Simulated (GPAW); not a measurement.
Crystal: Ga.

```
Ga
1.0
    -2.99241    2.99241    2.99241
     2.99241   -2.99241    2.99241
     2.99241    2.99241   -2.99241
Ga
6
Direct
  0.37500 0.62500 0.75000
  0.62500 0.75000 0.37500
  0.87500 0.25000 0.12500
  0.75000 0.37500 0.62500
  0.12500 0.87500 0.25000
  0.25000 0.12500 0.87500
```

This isn't the form of Ga at room conditions, which is orthorhombic.

```yaml
Program: GPAW 26.7.0
Task: relaxation of cell and atoms
Functional: PBEsol
Dispersion: D3(BJ)+ATM
Potentials_or_basis: PAW data sets generated in the run's folder for this functional
Cutoff: 600 eV
Basis: pw
k_mesh: 6 × 6 × 6
Occupations: fermi-dirac, width 0.05 eV
Spin: no spin polarisation
```

At the start: pressure -2.7 GPa; volume 17.86 Å³/atom.

Task: How do energy, volume and symmetry change on relaxing?

Result: Over 4 steps the energy falls by 6.8 meV/atom and the volume is 17.11 Å³/atom (-4.2 %); space group I-43d (No. 220, to 0.05 Å).

Step by step:
```
step  energy change (eV)  largest force (eV/Å)  pressure (GPa)  volume (Å³)
   1              0.0000                0.0000           -2.70       107.18
   2             -0.0038                0.0000           -2.58       106.95
   3             -0.0406                0.0000            0.21       102.34
   4             -0.0407                0.0000           -0.01       102.67
```

Final structure:
```
CELL_PARAMETERS angstrom
-2.94985 2.94985 2.94985
2.94985 -2.94985 2.94985
2.94985 2.94985 -2.94985
ATOMIC_POSITIONS crystal
Ga 0.37500 0.62500 0.75000
Ga 0.62500 0.75000 0.37500
Ga 0.87500 0.25000 0.12500
Ga 0.75000 0.37500 0.62500
Ga 0.12500 0.87500 0.25000
Ga 0.25000 0.12500 0.87500
```

Caveat: the real-space grid changes only in steps as the cell moves; pairwise dispersion overbinds metals, which lowers pressure and volume.

Cost: the GPAW run behind this (6 atoms in its input) took 3.4 min of wall time on one thread of Arm Neoverse V1. The host was shared with other jobs.
